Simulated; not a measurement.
# C₁₉H₂₁N₃S₃Si₂: single points with varied inputs

How do the results and run time of C₁₉H₂₁N₃S₃Si₂ respond when the settings are drawn wide?

Program: an electronic-structure code, Gaussian basis. Level of theory: the settings change from run to run. These are calculated values, not measurements.

## (1) The relaxed structure

An earlier r2SCAN-D4/def2-SVP relaxation fixed the geometry.

SMILES `C[Si](C)(C)C#Cc1cnc(-c2cnc(-c3cnc(C#C[Si](C)(C)C)s3)s2)s1`, 48 atoms, charge 0, spin multiplicity 1.

Atoms are counted from 1 here; the program's logs count them from 0.

Bond lengths: C1–Si2 1.878 Å, C1–H28 1.102 Å, C1–H29 1.102 Å, C1–H30 1.103 Å, Si2–C3 1.878 Å, Si2–C4 1.878 Å, Si2–C5 1.847 Å, C3–H31 1.102 Å, C3–H32 1.103 Å, C3–H33 1.102 Å, C4–H34 1.102 Å, C4–H35 1.102 Å, C4–H36 1.103 Å, C5–C6 1.231 Å, C6–C7 1.402 Å, C7–C8 1.395 Å, C7–S27 1.750 Å, C8–N9 1.347 Å and more. Angles: Si2–C1–H28 111.3°, Si2–C1–H29 111.3°, Si2–C1–H30 110.6°, H28–C1–H29 107.8°, H28–C1–H30 107.9°, H29–C1–H30 107.9°, C1–Si2–C3 110.5°, C1–Si2–C4 110.7°, C1–Si2–C5 108.5°, C3–Si2–C4 110.7°, C3–Si2–C5 108.5°, C4–Si2–C5 107.9°, Si2–C3–H31 111.2°, Si2–C3–H32 110.6°, Si2–C3–H33 111.3°, H31–C3–H32 107.9°, H31–C3–H33 107.8°, H32–C3–H33 107.9° and more.

## (2) B3LYP5/def2-SVP

Set apart from the defaults: density fitting with def2-universal-jkfit, a point charge of 0.50 e beside it.

Contents of in.yaml:

```yaml
crystal:
  periodic: [false, false, false]
  atoms:
    - {symbol: C, position_ang: [-8.754970, 0.030052, 2.429267]}
    - {symbol: Si, position_ang: [-8.648718, -0.768236, 0.732420]}
    - {symbol: C, position_ang: [-8.681976, -2.640257, 0.881778]}
    - {symbol: C, position_ang: [-10.042645, -0.166093, -0.372936]}
    - {symbol: C, position_ang: [-7.050697, -0.271272, -0.048850]}
    - {symbol: C, position_ang: [-5.995091, 0.066950, -0.583860]}
    - {symbol: C, position_ang: [-4.801822, 0.459096, -1.205915]}
    - {symbol: C, position_ang: [-4.627733, 1.129990, -2.416264]}
    - {symbol: N, position_ang: [-3.359215, 1.388333, -2.787767]}
    - {symbol: C, position_ang: [-2.492620, 0.938145, -1.901154]}
    - {symbol: C, position_ang: [-1.069067, 1.083739, -2.056691]}
    - {symbol: C, position_ang: [-0.416231, 1.696237, -3.123608]}
    - {symbol: N, position_ang: [0.929488, 1.721024, -3.065515]}
    - {symbol: C, position_ang: [1.380152, 1.140858, -1.971605]}
    - {symbol: C, position_ang: [2.779785, 1.027290, -1.656956]}
    - {symbol: C, position_ang: [3.831802, 1.501382, -2.439962]}
    - {symbol: N, position_ang: [5.074145, 1.293002, -1.964177]}
    - {symbol: C, position_ang: [5.050335, 0.657664, -0.808358]}
    - {symbol: C, position_ang: [6.173008, 0.286665, -0.045916]}
    - {symbol: C, position_ang: [7.150944, -0.039368, 0.624080]}
    - {symbol: Si, position_ang: [8.672438, -0.496176, 1.573491]}
    - {symbol: C, position_ang: [9.624336, 1.082343, 1.928465]}
    - {symbol: C, position_ang: [8.144282, -1.334385, 3.167764]}
    - {symbol: C, position_ang: [9.688668, -1.660816, 0.508126]}
    - {symbol: S, position_ang: [3.420830, 0.273203, -0.235814]}
    - {symbol: S, position_ang: [0.114675, 0.509737, -0.921764]}
    - {symbol: S, position_ang: [-3.223980, 0.147463, -0.516341]}
    - {symbol: H, position_ang: [-8.717140, 1.128670, 2.356816]}
    - {symbol: H, position_ang: [-7.923954, -0.293662, 3.076116]}
    - {symbol: H, position_ang: [-9.699300, -0.244973, 2.928446]}
    - {symbol: H, position_ang: [-8.600433, -3.121131, -0.106030]}
    - {symbol: H, position_ang: [-9.624869, -2.975381, 1.345709]}
    - {symbol: H, position_ang: [-7.850032, -3.006482, 1.504303]}
    - {symbol: H, position_ang: [-10.017991, 0.929516, -0.486126]}
    - {symbol: H, position_ang: [-9.975465, -0.610838, -1.378663]}
    - {symbol: H, position_ang: [-11.021909, -0.440482, 0.053834]}
    - {symbol: H, position_ang: [-5.465005, 1.439993, -3.045786]}
    - {symbol: H, position_ang: [-0.954303, 2.135258, -3.966116]}
    - {symbol: H, position_ang: [3.670652, 2.015847, -3.389469]}
    - {symbol: H, position_ang: [10.550457, 0.858820, 2.484215]}
    - {symbol: H, position_ang: [9.026710, 1.783423, 2.532437]}
    - {symbol: H, position_ang: [9.904327, 1.595673, 0.994820]}
    - {symbol: H, position_ang: [7.560884, -2.247082, 2.967026]}
    - {symbol: H, position_ang: [9.027637, -1.622050, 3.762185]}
    - {symbol: H, position_ang: [7.524449, -0.665896, 3.786308]}
    - {symbol: H, position_ang: [10.616198, -1.951398, 1.029472]}
    - {symbol: H, position_ang: [9.129103, -2.580092, 0.273038]}
    - {symbol: H, position_ang: [9.969892, -1.184310, -0.444472]}
basis:
  gaussian: {orbitals: def2-SVP, fitting: {mean_field: def2-universal-jkfit}, point_charges: [{charge: 0.50, position_ang: [13.756, 0.461, 0.011]}]}
hamiltonian: {xc: {name: B3LYP5}}
```

Started as:

```sh
$ dft run in.yaml --threads 2 --pin off --events-out ev --progress --plain --max-ram 32768MiB --backend cuda --devices 0, --max-vram 18GiB
```

What it wrote:

```text
Functional definition: B3LYP5
  name "B3LYP5"
  cite "Stephens, Devlin, Chabalowski & Frisch, J. Phys. Chem. 98, 11623 (1994) doi:10.1021/j100096a001"
  cite "Becke, Phys. Rev. A 38, 3098 (1988) doi:10.1103/PhysRevA.38.3098"
  cite "Lee, Yang & Parr, Phys. Rev. B 37, 785 (1988) doi:10.1103/PhysRevB.37.785"
  cite "Vosko, Wilk & Nusair, Can. J. Phys. 58, 1200 (1980) doi:10.1139/p80-159"
  parameter a0 = 0.2
  parameter ax = 0.72
  parameter ac = 0.81
  exchange = (1 - a0 - ax)*slater_x + ax*b88_x + a0*exact_x
  correlation = (1 - ac)*vwn5_c + ac*lyp_c
2674 factors; integrals over basis functions are off by at most 2.4e-1 eV
mean field evaluation 1: about -72668.0210 eV, gradient 1.4e2 eV
mean field evaluation 2: about -72479.0156 eV, gradient 3.0e2 eV
mean field evaluation 4: about -72719.8203 eV, gradient 2.7e1 eV
mean field evaluation 8: about -72721.4518 eV, gradient 6.7e-1 eV
mean field evaluation 16: about -72721.4423 eV, gradient 2.1e-3 eV
mean field -72721.44225206 eV, -2672.4637103991 hartree, gradient 1.8e-5 eV, S^2 0.000000; 0 other end points of the search recorded, 0 dependent functions left out
reference -72721.44294279 eV, -2672.4637357830 hartree; 116, 116 occupied and 387, 387 virtual orbitals, 2674 factors
Total energy: -72721.44294279 eV, -2672.4637357830 hartree
```

It took 4.8 s on 1 × H100 (card shared with other runs) with 2 threads of AMD EPYC 7R13, shared host.

## (3) r2SCAN/def2-SVP

Set apart from the defaults: atoms shaken by 0.15 Å, density fitting with def2-universal-jkfit, D3(BJ) with three-body dispersion.

Contents of in.yaml:

```yaml
crystal:
  periodic: [false, false, false]
  atoms:
    - {symbol: C, position_ang: [-8.605801, -0.268108, 2.561721]}
    - {symbol: Si, position_ang: [-8.383396, -0.673635, 0.495602]}
    - {symbol: C, position_ang: [-8.709104, -2.591931, 0.653493]}
    - {symbol: C, position_ang: [-9.819438, -0.122263, -0.068397]}
    - {symbol: C, position_ang: [-6.911316, -0.122809, -0.111933]}
    - {symbol: C, position_ang: [-5.850129, 0.048517, -0.548716]}
    - {symbol: C, position_ang: [-4.780493, 0.375467, -1.010559]}
    - {symbol: C, position_ang: [-4.896388, 0.941301, -2.235348]}
    - {symbol: N, position_ang: [-3.141758, 1.118504, -2.657413]}
    - {symbol: C, position_ang: [-2.597403, 0.686015, -1.655417]}
    - {symbol: C, position_ang: [-0.900391, 1.137670, -2.271534]}
    - {symbol: C, position_ang: [-0.294683, 1.805967, -3.260871]}
    - {symbol: N, position_ang: [0.961931, 1.553999, -3.156963]}
    - {symbol: C, position_ang: [1.791023, 0.983105, -1.798728]}
    - {symbol: C, position_ang: [2.709380, 0.912981, -1.720184]}
    - {symbol: C, position_ang: [3.657554, 1.527866, -2.493489]}
    - {symbol: N, position_ang: [5.245017, 1.219953, -1.768432]}
    - {symbol: C, position_ang: [5.047945, 0.358874, -0.355064]}
    - {symbol: C, position_ang: [6.379779, 0.019178, -0.071513]}
    - {symbol: C, position_ang: [7.138885, -0.389814, 0.833283]}
    - {symbol: Si, position_ang: [8.626315, -0.429623, 1.580339]}
    - {symbol: C, position_ang: [9.695147, 1.055905, 1.688267]}
    - {symbol: C, position_ang: [8.152795, -1.311681, 3.231707]}
    - {symbol: C, position_ang: [9.695463, -1.653837, 0.417073]}
    - {symbol: S, position_ang: [3.309545, 0.284913, -0.248330]}
    - {symbol: S, position_ang: [-0.018409, 0.368413, -0.834919]}
    - {symbol: S, position_ang: [-3.150161, -0.098283, -0.604269]}
    - {symbol: H, position_ang: [-8.591706, 0.928061, 2.272678]}
    - {symbol: H, position_ang: [-7.685737, -0.159684, 3.061755]}
    - {symbol: H, position_ang: [-9.702964, -0.372052, 2.917711]}
    - {symbol: H, position_ang: [-8.583175, -3.116085, 0.016071]}
    - {symbol: H, position_ang: [-9.437958, -2.815530, 1.523399]}
    - {symbol: H, position_ang: [-7.898887, -3.020637, 1.447681]}
    - {symbol: H, position_ang: [-9.904944, 0.815018, -0.337144]}
    - {symbol: H, position_ang: [-9.935951, -0.433897, -1.344403]}
    - {symbol: H, position_ang: [-10.717647, -0.370265, 0.007927]}
    - {symbol: H, position_ang: [-5.561542, 1.232074, -3.139755]}
    - {symbol: H, position_ang: [-1.080583, 2.227618, -3.832979]}
    - {symbol: H, position_ang: [3.444823, 2.040813, -3.416382]}
    - {symbol: H, position_ang: [10.562957, 0.700273, 2.671985]}
    - {symbol: H, position_ang: [9.060337, 2.037593, 2.613250]}
    - {symbol: H, position_ang: [10.038681, 1.371478, 1.098848]}
    - {symbol: H, position_ang: [7.752758, -2.147013, 3.145916]}
    - {symbol: H, position_ang: [8.946995, -1.475688, 3.812308]}
    - {symbol: H, position_ang: [7.729566, -0.575385, 3.904449]}
    - {symbol: H, position_ang: [10.594889, -2.112505, 1.109132]}
    - {symbol: H, position_ang: [9.460182, -2.675001, 0.367954]}
    - {symbol: H, position_ang: [9.828118, -1.121832, -0.618292]}
basis:
  gaussian: {orbitals: def2-SVP, fitting: {mean_field: def2-universal-jkfit}}
hamiltonian: {xc: {name: r2SCAN}, dispersion: d3bjatm}
scf: {omitted_lower_state_checks: [starts]}
output: {forces: true}
```

Same command.

What it wrote, cut to the lines that bear on the results:

```text
Functional definition: r2SCAN
  name "r2SCAN"
  cite "Furness, Kaplan, Ning, Perdew & Sun, J. Phys. Chem. Lett. 11, 8208 (2020) doi:10.1021/acs.jpclett.0c02405"
  cite "Furness, Kaplan, Ning, Perdew & Sun, J. Phys. Chem. Lett. 11, 9248 (2020) doi:10.1021/acs.jpclett.0c03077"
  parent r2scan
[...]
2674 factors; integrals over basis functions are off by at most 4.0e-1 eV
[...]
mean field -72676.35810844 eV, -2670.8068986802 hartree, gradient 1.9e-5 eV, S^2 0.000000; 0 other end points of the search recorded, 0 dependent functions left out
[...]
reference -72676.35813601 eV, -2670.8068996936 hartree; 116, 116 occupied and 387, 387 virtual orbitals, 2674 factors
Total energy: -72676.91865151 eV, -2670.8274982584 hartree
Atom 0 at    -8.605801    -0.268108     2.561721 Å, force    -1.892006     4.030034    -4.638782 eV/Å
[...]
Atom 39 at    10.562957     0.700273     2.671985 Å, force    -2.283420     0.928612    -3.398434 eV/Å
Atom 40 at     9.060337     2.037593     2.613250 Å, force     1.724888    -2.665361    -3.248527 eV/Å
Atom 41 at    10.038681     1.371478     1.098848 Å, force    16.361237    15.370278   -27.920719 eV/Å
Atom 42 at     7.752758    -2.147013     3.145916 Å, force    -4.909142    -8.017548    -1.096270 eV/Å
Atom 43 at     8.946995    -1.475688     3.812308 Å, force     4.487480    -1.031270     2.241699 eV/Å
Atom 44 at     7.729566    -0.575385     3.904449 Å, force    -1.460444     0.206205     0.028015 eV/Å
Atom 45 at    10.594889    -2.112505     1.109132 Å, force    -0.545411     2.503252    -1.670628 eV/Å
Atom 46 at     9.460182    -2.675001     0.367954 Å, force    -2.259104    -1.776291    -1.109745 eV/Å
Atom 47 at     9.828118    -1.121832    -0.618292 Å, force     0.561793    -1.268152     1.826318 eV/Å
Dipole moment:     0.291406     0.054909     0.169850 e Å
Checks for a lower state left out: starts
```

It took 7.5 s on 1 × H100 (card shared with other runs) with 2 threads of AMD EPYC 7R13, shared host.

Largest force 94.462 eV/Å, dipole 1.64 D.

(Part 1 of 2 ends here.)
